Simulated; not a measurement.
# CHBr₂F: Born-Oppenheimer dynamics

What does CHBr₂F do in its first 25 fs with a Langevin thermostat, with the temperature set to 700 K?

Program: an electronic-structure code, Gaussian basis. Level of theory: PBE/def2-SVP. These are calculated values, not measurements.

## 1. The geometry

The structure was relaxed beforehand with PBE0-D4 in a triple-zeta def2 set.

SMILES `FC(Br)Br`, 5 atoms, charge 0, spin multiplicity 1.

Atoms are counted from 1 here; the program's logs count them from 0.

Bond lengths: F1–C2 1.338 Å, C2–Br3 1.927 Å, C2–Br4 1.927 Å, C2–H5 1.086 Å. Angles: F1–C2–Br3 109.7°, F1–C2–Br4 109.7°, F1–C2–H5 110.2°, Br3–C2–Br4 112.1°, Br3–C2–H5 107.6°, Br4–C2–H5 107.6°.

## 2. The run

File in.yaml:

```yaml
crystal:
  periodic: [false, false, false]
  atoms:
    - {symbol: F, position_ang: [-0.590927, -0.199763, 1.255165]}
    - {symbol: C, position_ang: [-0.035418, 0.106012, 0.077317]}
    - {symbol: Br, position_ang: [1.782833, -0.531173, 0.033226]}
    - {symbol: Br, position_ang: [-1.097159, -0.632612, -1.351358]}
    - {symbol: H, position_ang: [-0.009429, 1.183938, -0.055750]}
basis:
  gaussian: {orbitals: def2-SVP}
hamiltonian: {xc: {name: PBE}}
md: {timestep: 0.5 fs, n_steps: 50, ensemble: nvt_langevin, temperature: 700, initial_velocities: maxwell_boltzmann, friction: 0.01, seed: 467}
```

Command:

```console
$ dft run in.yaml --threads 4 --pin off --events-out ev --progress --plain --max-ram 10444MiB
```

Log, cut to the lines that bear on the results:

```text
Functional definition: PBE
  name "PBE"
  cite "Perdew, Burke & Ernzerhof, Phys. Rev. Lett. 77, 3865 (1996) doi:10.1103/PhysRevLett.77.3865"
  parent pbe
[...]
1054 factors; their error is unknown
[...]
mean field -143817.64937535 eV, -5285.2011314400 hartree, gradient 6.4e-5 eV, S^2 0.000000; 0 other end points of the search recorded, 0 dependent functions left out
[...]
reference -143817.64940064 eV, -5285.2011323696 hartree; 43, 43 occupied and 54, 54 virtual orbitals, 1054 factors
md step     0: t =     0.00 fs  T =   560.0 K  F+E_penalty+E_count = -143817.64937535 eV  E_kin = 0.361928 eV  (25 SCF iters)
[...]
md step    12: t =     6.00 fs  T =   562.0 K  F+E_penalty+E_count = -143817.58917916 eV  E_kin = 0.363233 eV  (29 SCF iters)
[...]
md step    24: t =    12.00 fs  T =   486.8 K  F+E_penalty+E_count = -143817.52864916 eV  E_kin = 0.314638 eV  (29 SCF iters)
[...]
md step    36: t =    18.00 fs  T =   450.8 K  F+E_penalty+E_count = -143817.44765918 eV  E_kin = 0.291365 eV  (30 SCF iters)
[...]
md step    48: t =    24.00 fs  T =   447.8 K  F+E_penalty+E_count = -143817.36070365 eV  E_kin = 0.289389 eV  (30 SCF iters)
[...]
md step    49: t =    24.50 fs  T =   465.9 K  F+E_penalty+E_count = -143817.34748939 eV  E_kin = 0.301079 eV  (30 SCF iters)
[...]
md step    50: t =    25.00 fs  T =   489.2 K  F+E_penalty+E_count = -143817.34549551 eV  E_kin = 0.316162 eV  (27 SCF iters)
Total energy: -143817.34552084 eV, -5285.1899649927 hartree
Atom 0 at    -0.746473    -0.121415     1.319660 Å, force     1.167665    -0.382411     0.322236 eV/Å
Atom 1 at    -0.052488     0.127668     0.199474 Å, force    -1.332470     1.895826    -1.560182 eV/Å
Atom 2 at     1.822342    -0.514747    -0.061449 Å, force    -0.835760     0.316191     0.749859 eV/Å
Atom 3 at    -1.163237    -0.663408    -1.282014 Å, force     0.236140     0.083369     0.119786 eV/Å
Atom 4 at    -0.147210     1.288720    -0.012372 Å, force     0.764425    -1.912975     0.368301 eV/Å
Dipole moment:     0.084531     0.232154     0.027060 e Å
```

It took 39 s on 4 threads of Arm Neoverse V1, shared host.

## 3. Frames and traces

Every 4 steps, with energies from the start:

```
time (fs)  T (K)  potential (meV)  C2–H5 (Å)
      0.0    560              0.0      1.086
      2.0    607             29.5      1.153
      4.0    432             94.6      1.177
      6.0    562             60.2      1.124
      8.0    542            132.0      1.052
     10.0    546            130.4      1.063
     12.0    487            120.7      1.134
     14.0    401            180.9      1.171
     16.0    519            160.9      1.138
     18.0    451            201.7      1.069
     20.0    312            272.2      1.048
     22.0    501            229.8      1.104
     24.0    448            288.7      1.172
```

Positions (Å) and forces (eV/Å) at 25.0 fs:

```xyz
5

F    -0.746   -0.121    1.320    1.168   -0.382    0.322
C    -0.052    0.128    0.199   -1.332    1.896   -1.560
Br    1.822   -0.515   -0.061   -0.836    0.316    0.750
Br   -1.163   -0.663   -1.282    0.236    0.083    0.120
H    -0.147    1.289   -0.012    0.764   -1.913    0.368
```

## 4. Summary of results

| quantity | value |
| --- | --- |
| length | 50 steps of 0.5 fs |
| temperature, first and last frame | 560, 489 K |
| temperature, second half | mean 446 K, from 312 to 519 K |
| swing of the potential | 312 meV |
| range of C2–H5 | 1.043 to 1.184 Å |

In words: The temperature starts at 560 K and ranges from 312 to 645 K; in so small a system it swings widely. The first value differs from the one set because the log counts other degrees of freedom than the draw of velocities did. C2–H5 swings most, by 0.14 Å; no bond breaks. A run of 25 fs gives no averages.
